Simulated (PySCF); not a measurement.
**BrCl (bromine chloride): BLYP/def2-TZVPPD**

What is the vertical electron affinity of BrCl (bromine chloride) at BLYP/def2-TZVPPD? The job is set up through a Python script.

The results are computed with PySCF 2.14.0.

1 further run of the same task is left out (set aside as unsound or not needed).

**What was measured.**

NIST CCCBDB quotes, for the gas: dipole moment 0.52 D.

The results are compared with them further down.

### Step 1. The system as given

BrCl has 2 atoms, charge 0, and is taken as a singlet. As SMILES, `ClBr`. The bond length is the measured one.

Bond lengths: Cl1–Br2 2.136 Å.

### Step 2. A single-point energy at BLYP/def2-TZVPPD

File run.py:

```python
from pyscf import gto, dft

mol = gto.M(
    atom='Cl 0.000000 0.000000 0.000000; Br 0.000000 0.000000 2.136065',
    max_memory=1860,
    verbose=4,
    basis='def2-tzvppd',
)

mf = dft.RKS(mol, xc='blyp')
mf.grids.level = 5
mf.conv_tol = 1e-10
mf.kernel()
if not mf.converged:
    mf = mf.newton().run(mf.mo_coeff, mf.mo_occ)

etot = mf.e_tot
print('Final energy', etot)
```

Command:

```
$ OMP_NUM_THREADS=1 python run.py
```

Standard output:

```text
PySCF version 2.14.0

[INPUT] num. atoms = 2
[INPUT] num. electrons = 52
[INPUT] charge = 0
[INPUT] spin (= nelec alpha-beta = 2S) = 0
[INPUT] symmetry False subgroup None
[INPUT] Mole.unit = angstrom
[INPUT] Symbol           X                Y                Z      unit          X                Y                Z       unit  Magmom
[INPUT]  1 Cl     0.000000000000   0.000000000000   0.000000000000 AA    0.000000000000   0.000000000000   0.000000000000 Bohr   0.0
[INPUT]  2 Br     0.000000000000   0.000000000000   2.136065000000 AA    0.000000000000   0.000000000000   4.036577834269 Bohr   0.0

nuclear repulsion = 147.402087716151
number of shells = 36
number of NR pGTOs = 184
number of NR cGTOs = 108
basis = def2-tzvppd
ecp = {}

******** <class 'pyscf.dft.rks.RKS'> ********
method = RKS
initial guess = minao
damping factor = 0
level_shift factor = 0
DIIS = <class 'pyscf.scf.diis.CDIIS'>
diis_start_cycle = 1
diis_space = 8
diis_damp = 0
SCF conv_tol = 1e-10
SCF conv_tol_grad = None
SCF max_cycles = 50
direct_scf = True
direct_scf_tol = 1e-13
XC library pyscf.dft.libxc version 7.0.0
    S. Lehtola, C. Steigemann, M. J.T. Oliveira, and M. A.L. Marques.,  SoftwareX 7, 1–5 (2018)
XC functionals = blyp
    A. D. Becke.,  Phys. Rev. A 38, 3098 (1988)
    C. Lee, W. Yang, and R. G. Parr.,  Phys. Rev. B 37, 785 (1988)
    B. Miehlich, A. Savin, H. Stoll, and H. Preuss.,  Chem. Phys. Lett. 157, 200 (1989)
radial grids:
    Treutler-Ahlrichs [JCP 102, 346 (1995); DOI:10.1063/1.469408] (M4) radial grids

becke partition: Becke, JCP 88, 2547 (1988); DOI:10.1063/1.454033
pruning grids: <function nwchem_prune>
grids dens level: 5
symmetrized grids: False
atomic radii adjust function: <function treutler_atomic_radii_adjust>
small_rho_cutoff = 0
Set gradient conv threshold to 1e-05
Initial guess from minao.
tot grids = 87784
init E= -3033.45656623344
  HOMO = -0.263570431631292  LUMO = -0.151025111145355  gap/eV = 3.06251
cycle= 1 E= -3034.35997854603  delta_E= -0.903  |g|= 0.455  |ddm|= 1.44
  HOMO = -0.247044524189086  LUMO = -0.160278942793756  gap/eV = 2.36101
cycle= 2 E= -3034.32323036687  delta_E= 0.0367  |g|= 0.569  |ddm|= 0.551
  HOMO = -0.247280645753304  LUMO = -0.156879980742783  gap/eV = 2.45993
cycle= 3 E= -3034.36615312782  delta_E= -0.0429  |g|= 0.197  |ddm|= 0.528
  HOMO = -0.252151244981067  LUMO = -0.156618342706576  gap/eV = 2.59958
cycle= 4 E= -3034.37789731454  delta_E= -0.0117  |g|= 0.0239  |ddm|= 0.188
  HOMO = -0.254738857912615  LUMO = -0.158799281240636  gap/eV = 2.61065
cycle= 5 E= -3034.37805210259  delta_E= -0.000155  |g|= 0.00821  |ddm|= 0.025
  HOMO = -0.253902380790654  LUMO = -0.157930754892536  gap/eV = 2.61152
cycle= 6 E= -3034.37806851066  delta_E= -1.64e-05  |g|= 0.00182  |ddm|= 0.00718
  HOMO = -0.253800793579023  LUMO = -0.15786977550616  gap/eV = 2.61042
cycle= 7 E= -3034.37806917485  delta_E= -6.64e-07  |g|= 0.000396  |ddm|= 0.00128
  HOMO = -0.253844610415998  LUMO = -0.157916249675111  gap/eV = 2.61034
cycle= 8 E= -3034.37806921686  delta_E= -4.2e-08  |g|= 2.02e-05  |ddm|= 0.000437
  HOMO = -0.253844624516055  LUMO = -0.157916823930609  gap/eV = 2.61033
cycle= 9 E= -3034.37806921698  delta_E= -1.21e-10  |g|= 3.93e-06  |ddm|= 2.02e-05
  HOMO = -0.253844969954762  LUMO = -0.157917083933633  gap/eV = 2.61033
cycle= 10 E= -3034.37806921698  delta_E= -5.91e-12  |g|= 8.53e-07  |ddm|= 3.59e-06
  HOMO = -0.253844817392188  LUMO = -0.157916884146577  gap/eV = 2.61033
Extra cycle  E= -3034.37806921698  delta_E= 3.64e-12  |g|= 1.32e-06  |ddm|= 1.95e-06
converged SCF energy = -3034.37806921698
Final energy -3034.3780692169803
```

Wall time 9.3 s (1 thread of Arm Neoverse V1, shared host); peak memory 0.53 GiB.

### Step 3. The doublet anion

File calc.py:

```python
from pyscf import gto, dft

molecule = gto.Mole()
molecule.atom = '''
Cl     0.000000     0.000000     0.000000
Br     0.000000     0.000000     4.036578
'''
molecule.max_memory = 1860
molecule.verbose = 4
molecule.basis = 'def2-tzvppd'
molecule.spin = 1
molecule.unit = 'bohr'
molecule.charge = -1
molecule.build()

mf = dft.UKS(molecule)
mf.xc = 'blyp'
mf.grids.level = 5
mf.conv_tol = 1e-10
mf.kernel()
if not mf.converged:
    mf = mf.newton().run(mf.mo_coeff, mf.mo_occ)

e_tot = mf.e_tot
print('E = %.10f Eh' % e_tot)
```

Command:

```
$ OMP_NUM_THREADS=1 python calc.py
```

Standard output:

```text
PySCF version 2.14.0

[INPUT] num. atoms = 2
[INPUT] num. electrons = 53
[INPUT] charge = -1
[INPUT] spin (= nelec alpha-beta = 2S) = 1
[INPUT] symmetry False subgroup None
[INPUT] Mole.unit = bohr
[INPUT] Symbol           X                Y                Z      unit          X                Y                Z       unit  Magmom
[INPUT]  1 Cl     0.000000000000   0.000000000000   0.000000000000 AA    0.000000000000   0.000000000000   0.000000000000 Bohr   0.0
[INPUT]  2 Br     0.000000000000   0.000000000000   2.136065087701 AA    0.000000000000   0.000000000000   4.036578000000 Bohr   0.0

nuclear repulsion = 147.402081664221
number of shells = 36
number of NR pGTOs = 184
number of NR cGTOs = 108
basis = def2-tzvppd
ecp = {}

******** <class 'pyscf.dft.uks.UKS'> ********
method = UKS
initial guess = minao
damping factor = 0
level_shift factor = 0
DIIS = <class 'pyscf.scf.diis.CDIIS'>
diis_start_cycle = 1
diis_space = 8
diis_damp = 0
SCF conv_tol = 1e-10
SCF conv_tol_grad = None
SCF max_cycles = 50
direct_scf = True
direct_scf_tol = 1e-13
number electrons alpha = 27  beta = 26
XC library pyscf.dft.libxc version 7.0.0
    S. Lehtola, C. Steigemann, M. J.T. Oliveira, and M. A.L. Marques.,  SoftwareX 7, 1–5 (2018)
XC functionals = blyp
    A. D. Becke.,  Phys. Rev. A 38, 3098 (1988)
    C. Lee, W. Yang, and R. G. Parr.,  Phys. Rev. B 37, 785 (1988)
    B. Miehlich, A. Savin, H. Stoll, and H. Preuss.,  Chem. Phys. Lett. 157, 200 (1989)
radial grids:
    Treutler-Ahlrichs [JCP 102, 346 (1995); DOI:10.1063/1.469408] (M4) radial grids

becke partition: Becke, JCP 88, 2547 (1988); DOI:10.1063/1.454033
pruning grids: <function nwchem_prune>
grids dens level: 5
symmetrized grids: False
atomic radii adjust function: <function treutler_atomic_radii_adjust>
small_rho_cutoff = 0
Set gradient conv threshold to 1e-05
tot grids = 87784
init E= -3033.45656616648
[... the frontier-level lines of each cycle are left out ...]


cycle= 1 E= -3034.36593799402  delta_E= -0.909  |g|= 0.325  |ddm|= 1.09
cycle= 2 E= -3034.1990014485  delta_E= 0.167  |g|= 0.576  |ddm|= 6.72
cycle= 3 E= -3034.41002855439  delta_E= -0.211  |g|= 0.145  |ddm|= 6.33
cycle= 4 E= -3034.41778828415  delta_E= -0.00776  |g|= 0.0166  |ddm|= 0.277
cycle= 5 E= -3034.4179006917  delta_E= -0.000112  |g|= 0.00843  |ddm|= 0.0966
cycle= 6 E= -3034.41793595818  delta_E= -3.53e-05  |g|= 0.00228  |ddm|= 0.0353
cycle= 7 E= -3034.41793760862  delta_E= -1.65e-06  |g|= 0.00129  |ddm|= 0.00294
cycle= 8 E= -3034.41793860867  delta_E= -1e-06  |g|= 0.000275  |ddm|= 0.00613
cycle= 9 E= -3034.41793864826  delta_E= -3.96e-08  |g|= 8.74e-05  |ddm|= 0.00042
cycle= 10 E= -3034.41793865352  delta_E= -5.26e-09  |g|= 1.34e-05  |ddm|= 0.000362
cycle= 11 E= -3034.41793865364  delta_E= -1.16e-10  |g|= 2.32e-06  |ddm|= 5.56e-05
cycle= 12 E= -3034.41793865364  delta_E= 1.36e-12  |g|= 7.9e-07  |ddm|= 4.67e-06
Extra cycle  E= -3034.41793865364  delta_E= -9.09e-13  |g|= 1.65e-06  |ddm|= 8.61e-06
converged SCF energy = -3034.41793865364  <S^2> = 0.75101761  2S+1 = 2.0010173
E = -3034.4179386536 Eh
```

Run time: 18 s. Hardware: 1 thread of Arm Neoverse V1, shared host; peak memory 0.54 GiB.

### Step 4. Results

Level: BLYP/def2-TZVPPD.

| quantity | value |
| --- | --- |
| singlet BrCl: total energy | -3034.37807 Eh |
| singlet BrCl: dipole moment | 0.44 D |
| singlet BrCl: HOMO energy | -6.91 eV |
| singlet BrCl: LUMO energy | -4.30 eV |
| singlet BrCl: HOMO–LUMO gap | 2.61 eV |
| doublet anion: total energy | -3034.41794 Eh |
| doublet anion: HOMO energy (highest over α and β) | 1.78 eV |
| doublet anion: LUMO energy (lowest over α and β) | 2.39 eV |
| doublet anion: ⟨S²⟩ | 0.751 |
| vertical electron affinity (to the doublet anion) | 1.085 eV |

**Reading.** At fixed nuclei the extra electron is bound by 1.08 eV (105 kJ/mol). At BLYP/def2-TZVPPD: The measured dipole moment is 0.52 D (NIST CCCBDB); the computed value is 0.08 D (15 %) too low. The HOMO (doublet anion) lies at positive energy, 1.78 eV, as semi-local functionals often give for anions; only total energies tell whether the electron is bound.
